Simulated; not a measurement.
# Sr2ZrGeO6: freezing in a mode

The task, for Sr2ZrGeO6: freeze in mode 1 at growing amplitude.

Method: DFT PBE, scalar-relativistic, plane waves, PAW.

2 further runs of the same task are left out: 2 set aside as unsound or not needed.

**1. The starting structure**

The structure is cubic, space group Fm-3m (No. 225). Conventional cell: a = 7.998 Å, b = 7.998 Å, c = 7.998 Å, α = 90.00°, β = 90.00°, γ = 90.00°. Sr (site symmetry -43m) has 12 O at 2.83 Å as nearest neighbours. Zr (site symmetry m-3m) is surrounded by 6 O at 2.08 Å. Ge (site symmetry m-3m) has 6 O at 1.92 Å as nearest neighbours. Around O (site symmetry 4mm) lie 1 Ge at 1.92 Å and 1 Zr at 2.08 Å.

As a file:

```cif
data_structure
_symmetry_space_group_name_H-M 'Fm-3m'
_symmetry_Int_Tables_number 225
_cell_length_a 7.9979
_cell_length_b 7.9979
_cell_length_c 7.9979
_cell_angle_alpha 90.000
_cell_angle_beta 90.000
_cell_angle_gamma 90.000
_cell_volume 511.60
loop_
_atom_site_label
_atom_site_type_symbol
_atom_site_symmetry_multiplicity
_atom_site_Wyckoff_symbol
_atom_site_fract_x
_atom_site_fract_y
_atom_site_fract_z
_atom_site_occupancy
Sr1 Sr 8 c 0.25000 0.75000 0.75000 1
Zr1 Zr 4 b 0.50000 0.00000 0.00000 1
Ge1 Ge 4 a 0.00000 0.00000 0.00000 1
O1 O 24 e 0.23990 0.00000 0.00000 1
```

It goes back to an entry of the Materials Project, which need not be the stable form.

This cell was relaxed beforehand with the same method: volume 12.79 Å³/atom, gap on the mesh 4.13 eV.

**2. The reference cell**

Reference values: F = -18984.6637 eV; pressure -0.01 GPa; largest force 0.001 eV/Å; gap on the mesh 4.13 eV. It was computed beforehand with the settings of the runs below.

**3. Next: freezing in a mode**

Mode 1 of the phonon run on this cell, counted from the lowest, is frozen in: each atom moves by x times its row below, so x is the largest displacement.

```
atom      ux      uy      uz
 Sr1   0.000   0.000   0.000
 Sr2   0.000   0.000   0.000
 Zr3   0.000   0.000   0.000
 Ge4   0.000   0.000   0.000
  O5   0.000   0.000  -0.707
  O6   0.000   0.000   0.707
  O7   0.000   0.000  -0.707
  O8   0.000   0.000   0.707
  O9   0.707   0.707   0.000
 O10  -0.707  -0.707   0.000
```

**4. Point x = -0.260 Å**

File input.yaml:

```yaml
crystal:
  lattice:
    - [0.0, 3.998970112, 3.998970112]
    - [3.998970112, 0.0, 3.998970112]
    - [3.998970112, 3.998970112, 0.0]
  atoms:
    - { symbol: Sr, position: [0.25, 0.25, 0.25] }
    - { symbol: Sr, position: [0.75, 0.75, 0.75] }
    - { symbol: Zr, position: [0.5, 0.5, 0.5] }
    - { symbol: Ge, position: [0.0, 0.0, 0.0] }
    - { symbol: O, position: [0.783082407, 0.2628913708, 0.216917593] }
    - { symbol: O, position: [0.216917593, 0.7371086292, 0.783082407] }
    - { symbol: O, position: [0.2628913708, 0.783082407, 0.216917593] }
    - { symbol: O, position: [0.7371086292, 0.216917593, 0.783082407] }
    - { symbol: O, position: [0.2399044819, 0.2399044819, 0.7141217404] }
    - { symbol: O, position: [0.7600955181, 0.7600955181, 0.2858782596] }
basis:
  ecutwfc: 420
kpoints:
  mp_grid: { grid: [6, 6, 6] }
hamiltonian:
  xc: pbe
scf:
  occupations: { method: gaussian, width: 0.05 }
output:
  forces: true
  stress: true
  eigenvalues: true
```

Launch:

```bash
$ dft run input.yaml --threads 2 --pin off --max-ram 5120MiB --backend cpu --events-out ev --progress --plain --runs-dir out
```

The log of the run (excerpt; [...] marks lines left out):

```text
Warning: RAYON_NUM_THREADS=2 ignored (pool sized by the plan → 2); use --threads N
[...]
Pseudopotentials: kind: paw
Pseudopotential: Sr, paw, valence charge 10, recommended cutoff 420 eV (normal), Sr.paw
Pseudopotential: Zr, paw, valence charge 12, recommended cutoff 420 eV (normal), Zr.paw
Pseudopotential: Ge, paw, valence charge 14, recommended cutoff 420 eV (normal), Ge.paw
Pseudopotential: O, paw, valence charge 6, recommended cutoff 420 eV (normal), O.paw
Functional definition: PBE
[...]
Crystal: 10 atoms, lattice volume = 127.901 Å³
Basis set: ecut = 420 eV, 2445 PW (Γ), exchange–correlation on 80×80×80 points (8 copies of the dense FFT grid, shifted against one another)
Bands: 51, of which v1, the nominal top of the filled ones, is band 41 counted from 1 (40 counted from 0)
Symmetry: 4 space group operations
Space group: C2/m (ITA 12), of the structure as read, at distance tolerance 5.0e-5 Å
k-points: 68 of 216
[...]
SCF iter   1: F=—  HF=-18984.692998 eV  |F-HF|=—  |Δ(HF+E_count)|=         —  Δρ=1.44e-3  dr2=4.12e-3  ethr=1.77e-3  ⟨swp⟩=10.2  Hψ=18231  notcnv=0  defer=27
[...]
SCF iter   7: F=-18984.695044 eV  HF=-18984.695044 eV  |F-HF|=2.64e-8  |Δ(HF+E_count)|=   8.23e-8  Δρ=5.22e-6  dr2=4.62e-8  ethr=1.22e-10  ⟨swp⟩=9.6  Hψ=16359  notcnv=0
[...]
SCF converged after 7 iterations
Free energy (F): -18984.695044 eV
[...]
E sigma→0 (E₀):  -18984.695044 eV
Fermi energy:    11.416123 eV
[...]
--- Forces (eV/Å), atoms counted from 1 ---
  atom   1  Sr    -0.05727827    -0.05727827     0.00634428
  atom   2  Sr     0.05727827     0.05727827    -0.00634428
  atom   3  Zr     0.00000000     0.00000000     0.00000000
  atom   4  Ge    -0.00000000    -0.00000000     0.00000000
  atom   5  O     -0.00165662    -0.02868654     0.00756008
  atom   6  O      0.00165662     0.02868654    -0.00756008
  atom   7  O     -0.02868654    -0.00165662     0.00756008
  atom   8  O      0.02868654     0.00165662    -0.00756008
[...]
--- Stress (GPa, compression-positive) ---
       -0.248517       0.396046      -0.022270
        0.396046      -0.248517      -0.022270
       -0.022269      -0.022269      -1.071979
  P = ⅓ Tr σ = -0.5230 GPa (-5.230 kbar)
--- Band table (eV; the first three rows and the last of 68) ---
[...]
```

Run time: 14 s. Hardware: 2 threads of Arm Neoverse V1, shared host; peak memory 0.64 GiB.

**5. Changed: dispersion d4**

input.yaml, as its differences from that of step 4:

```diff
@@ -22,2 +22,3 @@
   xc: pbe
+  dispersion: d4
 scf:
@@ -26,3 +27,3 @@
   forces: true
+  eigenvalues: true
   stress: true
-  eigenvalues: true
```

Launch:

```bash
$ dft run input.yaml --threads 2 --pin off --max-ram 5120MiB --backend cpu --events-out ev --progress --plain --runs-dir out
```

The log of the run (excerpt; [...] marks lines left out):

```text
Warning: RAYON_NUM_THREADS=2 ignored (pool sized by the plan → 2); use --threads N
[...]
[... 6 set-up lines as earlier in the session ...]
[...]
Crystal: 10 atoms, lattice volume = 127.901 Å³
Basis set: ecut = 420 eV, 2445 PW (Γ), exchange–correlation on 80×80×80 points (8 copies of the dense FFT grid, shifted against one another)
Bands: 51, of which v1, the nominal top of the filled ones, is band 41 counted from 1 (40 counted from 0)
[... 2 set-up lines as earlier in the session ...]
[...]
SCF iter   7: F=-18986.645376 eV  HF=-18986.645376 eV  |F-HF|=2.64e-8  |Δ(HF+E_count)|=   8.23e-8  Δρ=5.22e-6  dr2=4.62e-8  ethr=1.22e-10  ⟨swp⟩=9.6  Hψ=16359  notcnv=0
[...]
SCF converged after 7 iterations
Free energy (F): -18986.645376 eV
[...]
E sigma→0 (E₀):  -18986.645376 eV
Fermi energy:    11.416123 eV
[...]
--- Forces (eV/Å), atoms counted from 1 ---
  atom   1  Sr    -0.05819270    -0.05819270     0.00621428
  atom   2  Sr     0.05819270     0.05819270    -0.00621428
  atom   3  Zr     0.00000000     0.00000000     0.00000000
  atom   4  Ge    -0.00000000    -0.00000000     0.00000000
  atom   5  O      0.02240459    -0.02879381     0.01707771
  atom   6  O     -0.02240459     0.02879381    -0.01707771
  atom   7  O     -0.02879381     0.02240459     0.01707771
  atom   8  O      0.02879381    -0.02240459    -0.01707771
[...]
--- Stress (GPa, compression-positive) ---
       -2.680689       0.384631      -0.022468
        0.384631      -2.680689      -0.022468
       -0.022467      -0.022467      -3.488271
  P = ⅓ Tr σ = -2.9499 GPa (-29.499 kbar)
--- Band table (eV; the first three rows and the last of 68) ---
[...]
```

Run time: 15 s. Hardware: 2 threads of Arm Neoverse V1, shared host; peak memory 0.64 GiB.

| run | ending | energy change | pressure (GPa) | gap (eV) | force (eV/Å) | cycles | time |
| --- | --- | --- | --- | --- | --- | --- | --- |
| step 4 | converged | 0 | -0.5 | 3.82 | 0.08 | 7 | 14 s |
| variant | converged | -195.0 meV/atom (offset of the dispersion model) | -2.9 | 3.82 | 0.08 | 7 | 15 s |

Changing the dispersion term moves the energy by -195.0 meV/atom, and the pressure goes from -0.5 to -2.9 GPa. The dispersion term adds attraction between atoms and pulls the pressure down.

**6. At x = 0.195 Å**

File input.yaml:

```yaml
crystal:
  lattice:
    - [0.0, 3.998970112, 3.998970112]
    - [3.998970112, 0.0, 3.998970112]
    - [3.998970112, 3.998970112, 0.0]
  atoms:
    - { symbol: Sr, position: [0.25, 0.25, 0.25] }
    - { symbol: Sr, position: [0.75, 0.75, 0.75] }
    - { symbol: Zr, position: [0.5, 0.5, 0.5] }
    - { symbol: Ge, position: [0.0, 0.0, 0.0] }
    - { symbol: O, position: [0.7428553514, 0.2226643152, 0.2571446486] }
    - { symbol: O, position: [0.2571446486, 0.7773356848, 0.7428553514] }
    - { symbol: O, position: [0.2226643152, 0.7428553514, 0.2571446486] }
    - { symbol: O, position: [0.7773356848, 0.2571446486, 0.7428553514] }
    - { symbol: O, position: [0.2399044819, 0.2399044819, 0.7945758514] }
    - { symbol: O, position: [0.7600955181, 0.7600955181, 0.2054241486] }
basis:
  ecutwfc: 420
kpoints:
  mp_grid: { grid: [6, 6, 6] }
hamiltonian:
  xc: pbe
scf:
  occupations: { method: gaussian, width: 0.05 }
output:
  forces: true
  stress: true
  eigenvalues: true
```

Launch:

```bash
$ dft run input.yaml --threads 2 --pin off --max-ram 5120MiB --backend cpu --events-out ev --progress --plain --runs-dir out
```

The log of the run (excerpt; [...] marks lines left out):

```text
[...]
SCF converged after 7 iterations
Free energy (F): -18984.692643 eV
[...]
E sigma→0 (E₀):  -18984.692643 eV
Fermi energy:    11.541019 eV
[...]
--- Forces (eV/Å), atoms counted from 1 ---
  atom   1  Sr     0.02352701     0.02352701     0.00320950
  atom   2  Sr    -0.02352701    -0.02352701    -0.00320950
  atom   3  Zr     0.00000000     0.00000000     0.00000000
  atom   4  Ge    -0.00000000    -0.00000000     0.00000000
  atom   5  O     -0.00174534    -0.01648877    -0.03681602
  atom   6  O      0.00174534     0.01648877     0.03681602
  atom   7  O     -0.01648877    -0.00174534    -0.03681602
  atom   8  O      0.01648877     0.00174534     0.03681602
[...]
--- Stress (GPa, compression-positive) ---
       -0.174421       0.215214       0.009019
        0.215214      -0.174421       0.009019
        0.009019       0.009019      -0.630735
  P = ⅓ Tr σ = -0.3265 GPa (-3.265 kbar)
--- Band table (eV; the first three rows and the last of 68) ---
[...]
```

Wall time 13 s (2 threads of Arm Neoverse V1, shared host); peak memory 0.64 GiB.

**7. x = -0.130 Å**

File input.yaml:

```yaml
crystal:
  lattice:
    - [0.0, 3.998970112, 3.998970112]
    - [3.998970112, 0.0, 3.998970112]
    - [3.998970112, 3.998970112, 0.0]
  atoms:
    - { symbol: Sr, position: [0.25, 0.25, 0.25] }
    - { symbol: Sr, position: [0.75, 0.75, 0.75] }
    - { symbol: Zr, position: [0.5, 0.5, 0.5] }
    - { symbol: Ge, position: [0.0, 0.0, 0.0] }
    - { symbol: O, position: [0.7715889625, 0.2513979263, 0.2284110375] }
    - { symbol: O, position: [0.2284110375, 0.7486020737, 0.7715889625] }
    - { symbol: O, position: [0.2513979263, 0.7715889625, 0.2284110375] }
    - { symbol: O, position: [0.7486020737, 0.2284110375, 0.7715889625] }
    - { symbol: O, position: [0.2399044819, 0.2399044819, 0.7371086292] }
    - { symbol: O, position: [0.7600955181, 0.7600955181, 0.2628913708] }
basis:
  ecutwfc: 420
kpoints:
  mp_grid: { grid: [6, 6, 6] }
hamiltonian:
  xc: pbe
scf:
  occupations: { method: gaussian, width: 0.05 }
output:
  forces: true
  stress: true
  eigenvalues: true
```

Launch:

```bash
$ dft run input.yaml --threads 2 --pin off --max-ram 5120MiB --backend cpu --events-out ev --progress --plain --runs-dir out
```

The log of the run (excerpt; [...] marks lines left out):

```text
[...]
SCF converged after 6 iterations
Free energy (F): -18984.680240 eV
[...]
E sigma→0 (E₀):  -18984.680240 eV
Fermi energy:    11.640653 eV
[...]
--- Forces (eV/Å), atoms counted from 1 ---
  atom   1  Sr    -0.00684913    -0.00684913     0.00131903
  atom   2  Sr     0.00684913     0.00684913    -0.00131903
  atom   3  Zr     0.00000000     0.00000000     0.00000000
  atom   4  Ge     0.00000000    -0.00000000     0.00000000
  atom   5  O     -0.00163657    -0.00744085     0.04008308
  atom   6  O      0.00163657     0.00744085    -0.04008308
  atom   7  O     -0.00744085    -0.00163657     0.04008308
  atom   8  O      0.00744085     0.00163657    -0.04008308
[...]
--- Stress (GPa, compression-positive) ---
       -0.092372       0.093511      -0.002581
        0.093511      -0.092372      -0.002581
       -0.002581      -0.002581      -0.293147
  P = ⅓ Tr σ = -0.1593 GPa (-1.593 kbar)
--- Band table (eV; the first three rows and the last of 68) ---
[...]
```

Run time: 13 s. Hardware: 2 threads of Arm Neoverse V1, shared host; peak memory 0.64 GiB.

**8. The same system, input altered**

input.yaml, as its differences from that of step 7:

```diff
@@ -18,2 +18,3 @@
   ecutwfc: 420
+  ecutrho_ratio: 2
 kpoints:
@@ -24,5 +25,6 @@
   occupations: { method: gaussian, width: 0.05 }
+  max_iter: 80
 output:
   forces: true
+  eigenvalues: true
   stress: true
-  eigenvalues: true
```

Launch:

```bash
$ dft run input.yaml --threads 2 --pin off --max-ram 5120MiB --backend cpu --events-out ev --progress --plain --runs-dir out
```

The log of the run (excerpt; [...] marks lines left out):

```text
Warning: basis.ecutrho_ratio = 2 (ecutrho = 840 eV) is below the records' recommended 1680 eV
settings of this run that can trade accuracy for cost: basis.ecutrho_ratio < 4. Do not mix this run's numbers with those of runs without the same settings; the input reference describes each key
Warning: RAYON_NUM_THREADS=2 ignored (pool sized by the plan → 2); use --threads N
[...]
[... 6 set-up lines as earlier in the session ...]
[...]
Crystal: 10 atoms, lattice volume = 127.901 Å³
[...]
SCF converged after 6 iterations
Free energy (F): -18984.740329 eV
[...]
E sigma→0 (E₀):  -18984.740329 eV
Fermi energy:    11.641435 eV
[...]
--- Forces (eV/Å), atoms counted from 1 ---
  atom   1  Sr    -0.00700092    -0.00700092     0.00121311
  atom   2  Sr     0.00700092     0.00700092    -0.00121311
  atom   3  Zr     0.00000000     0.00000000     0.00000000
  atom   4  Ge     0.00000000     0.00000000     0.00000000
  atom   5  O     -0.00843415    -0.00609346     0.04066028
  atom   6  O      0.00843415     0.00609346    -0.04066028
  atom   7  O     -0.00609346    -0.00843415     0.04066028
  atom   8  O      0.00609346     0.00843415    -0.04066028
[...]
--- Stress (GPa, compression-positive) ---
        0.632854       0.104682      -0.003287
        0.104682       0.632854      -0.003287
       -0.003287      -0.003287       0.433475
  P = ⅓ Tr σ = 0.5664 GPa (5.664 kbar)
--- Band table (eV; the first three rows and the last of 68) ---
[...]
settings of this run that can trade accuracy for cost: basis.ecutrho_ratio < 4. Do not mix this run's numbers with those of runs without the same settings; the input reference describes each key
```

Wall time 23 s (2 threads of Arm Neoverse V1, shared host); peak memory 0.65 GiB.

**9. Can this result be trusted?**

The run converged and reported no error, with warnings (cutoff below recommended). Its log warns: «basis.ecutrho_ratio = 2 (ecutrho = 840 eV) is below the records' recommended 1680 eV»

Look at the input: basis.ecutrho_ratio is 2. The density grid can't hold the products of the orbitals.

The way back: delete basis.ecutrho_ratio (the default then holds).

| run | ending | energy change | pressure (GPa) | gap (eV) | force (eV/Å) | cycles | time |
| --- | --- | --- | --- | --- | --- | --- | --- |
| step 7 | converged | 0 | -0.2 | 4.04 | 0.05 | 6 | 13 s |
| altered | converged | -6.0 meV/atom | 0.6 | 4.04 | 0.05 | 6 | 23 s |

Changing the numerical grids moves the energy by -6.0 meV/atom, and the pressure goes from -0.2 to 0.6 GPa. The log warns that the cutoff is under what these potentials recommend, so the shift holds truncation error. Cost: 23 s against 13 s.

**10. At x = 0.065 Å**

File input.yaml:

```yaml
crystal:
  lattice:
    - [0.0, 3.998970112, 3.998970112]
    - [3.998970112, 0.0, 3.998970112]
    - [3.998970112, 3.998970112, 0.0]
  atoms:
    - { symbol: Sr, position: [0.25, 0.25, 0.25] }
    - { symbol: Sr, position: [0.75, 0.75, 0.75] }
    - { symbol: Zr, position: [0.5, 0.5, 0.5] }
    - { symbol: Ge, position: [0.0, 0.0, 0.0] }
    - { symbol: O, position: [0.7543487959, 0.2341577597, 0.2456512041] }
    - { symbol: O, position: [0.2456512041, 0.7658422403, 0.7543487959] }
    - { symbol: O, position: [0.2341577597, 0.7543487959, 0.2456512041] }
    - { symbol: O, position: [0.7658422403, 0.2456512041, 0.7543487959] }
    - { symbol: O, position: [0.2399044819, 0.2399044819, 0.7715889625] }
    - { symbol: O, position: [0.7600955181, 0.7600955181, 0.2284110375] }
basis:
  ecutwfc: 420
kpoints:
  mp_grid: { grid: [6, 6, 6] }
hamiltonian:
  xc: pbe
scf:
  occupations: { method: gaussian, width: 0.05 }
output:
  forces: true
  stress: true
  eigenvalues: true
```

Launch:

```bash
$ dft run input.yaml --threads 2 --pin off --max-ram 5120MiB --backend cpu --events-out ev --progress --plain --runs-dir out
```

The log of the run (excerpt; [...] marks lines left out):

```text
[...]
SCF converged after 7 iterations
Free energy (F): -18984.668416 eV
[...]
E sigma→0 (E₀):  -18984.668416 eV
Fermi energy:    11.704630 eV
[...]
--- Forces (eV/Å), atoms counted from 1 ---
  atom   1  Sr     0.00083851     0.00083851     0.00031291
  atom   2  Sr    -0.00083851    -0.00083851    -0.00031291
  atom   3  Zr     0.00000000     0.00000000     0.00000000
  atom   4  Ge     0.00000000     0.00000000     0.00000000
  atom   5  O     -0.00148160    -0.00187691    -0.02485885
  atom   6  O      0.00148160     0.00187691     0.02485885
  atom   7  O     -0.00187691    -0.00148160    -0.02485885
  atom   8  O      0.00187691     0.00148160     0.02485885
[...]
--- Stress (GPa, compression-positive) ---
       -0.031083       0.023083       0.000316
        0.023083      -0.031083       0.000316
        0.000316       0.000316      -0.081215
  P = ⅓ Tr σ = -0.0478 GPa (-0.478 kbar)
--- Band table (eV; the first three rows and the last of 68) ---
[...]
```

It took 13 s on 2 threads of Arm Neoverse V1, shared host; peak memory 0.64 GiB.

**11. At x = 0.228 Å**

File input.yaml:

```yaml
crystal:
  lattice:
    - [0.0, 3.998970112, 3.998970112]
    - [3.998970112, 0.0, 3.998970112]
    - [3.998970112, 3.998970112, 0.0]
  atoms:
    - { symbol: Sr, position: [0.25, 0.25, 0.25] }
    - { symbol: Sr, position: [0.75, 0.75, 0.75] }
    - { symbol: Zr, position: [0.5, 0.5, 0.5] }
    - { symbol: Ge, position: [0.0, 0.0, 0.0] }
    - { symbol: O, position: [0.7399819903, 0.2197909541, 0.2600180097] }
    - { symbol: O, position: [0.2600180097, 0.7802090459, 0.7399819903] }
    - { symbol: O, position: [0.2197909541, 0.7399819903, 0.2600180097] }
    - { symbol: O, position: [0.7802090459, 0.2600180097, 0.7399819903] }
    - { symbol: O, position: [0.2399044819, 0.2399044819, 0.8003225736] }
    - { symbol: O, position: [0.7600955181, 0.7600955181, 0.1996774264] }
basis:
  ecutwfc: 420
kpoints:
  mp_grid: { grid: [6, 6, 6] }
hamiltonian:
  xc: pbe
scf:
  occupations: { method: gaussian, width: 0.05 }
output:
  forces: true
  stress: true
  eigenvalues: true
```

Launch:

```bash
$ dft run input.yaml --threads 2 --pin off --max-ram 5120MiB --backend cpu --events-out ev --progress --plain --runs-dir out
```

The log of the run (excerpt; [...] marks lines left out):

```text
Warning: RAYON_NUM_THREADS=2 ignored (pool sized by the plan → 2); use --threads N
[...]
[... 6 set-up lines as earlier in the session ...]
[...]
Crystal: 10 atoms, lattice volume = 127.901 Å³
Basis set: ecut = 420 eV, 2445 PW (Γ), exchange–correlation on 80×80×80 points (8 copies of the dense FFT grid, shifted against one another)
Bands: 51, of which v1, the nominal top of the filled ones, is band 41 counted from 1 (40 counted from 0)
[... 2 set-up lines as earlier in the session ...]
[...]
SCF iter   7: F=-18984.695901 eV  HF=-18984.695901 eV  |F-HF|=1.66e-8  |Δ(HF+E_count)|=   5.06e-8  Δρ=5.39e-6  dr2=3.34e-8  ethr=1.22e-10  ⟨swp⟩=10.7  Hψ=14972  notcnv=0
[...]
SCF converged after 7 iterations
Free energy (F): -18984.695901 eV
[...]
E sigma→0 (E₀):  -18984.695901 eV
Fermi energy:    11.480403 eV
[...]
--- Forces (eV/Å), atoms counted from 1 ---
  atom   1  Sr     0.03782682     0.03782682     0.00459315
  atom   2  Sr    -0.03782682    -0.03782682    -0.00459315
  atom   3  Zr     0.00000000     0.00000000     0.00000000
  atom   4  Ge    -0.00000000    -0.00000000     0.00000000
  atom   5  O     -0.00174212    -0.02221959    -0.02584731
  atom   6  O      0.00174212     0.02221959     0.02584731
  atom   7  O     -0.02221959    -0.00174212    -0.02584731
  atom   8  O      0.02221959     0.00174212     0.02584731
[...]
--- Stress (GPa, compression-positive) ---
       -0.214757       0.297542       0.014605
        0.297542      -0.214757       0.014605
        0.014604       0.014604      -0.840108
  P = ⅓ Tr σ = -0.4232 GPa (-4.232 kbar)
--- Band table (eV; the first three rows and the last of 68) ---
[...]
```

Wall time 13 s (2 threads of Arm Neoverse V1, shared host); peak memory 0.64 GiB.

(Continued in part 2 of 2.)
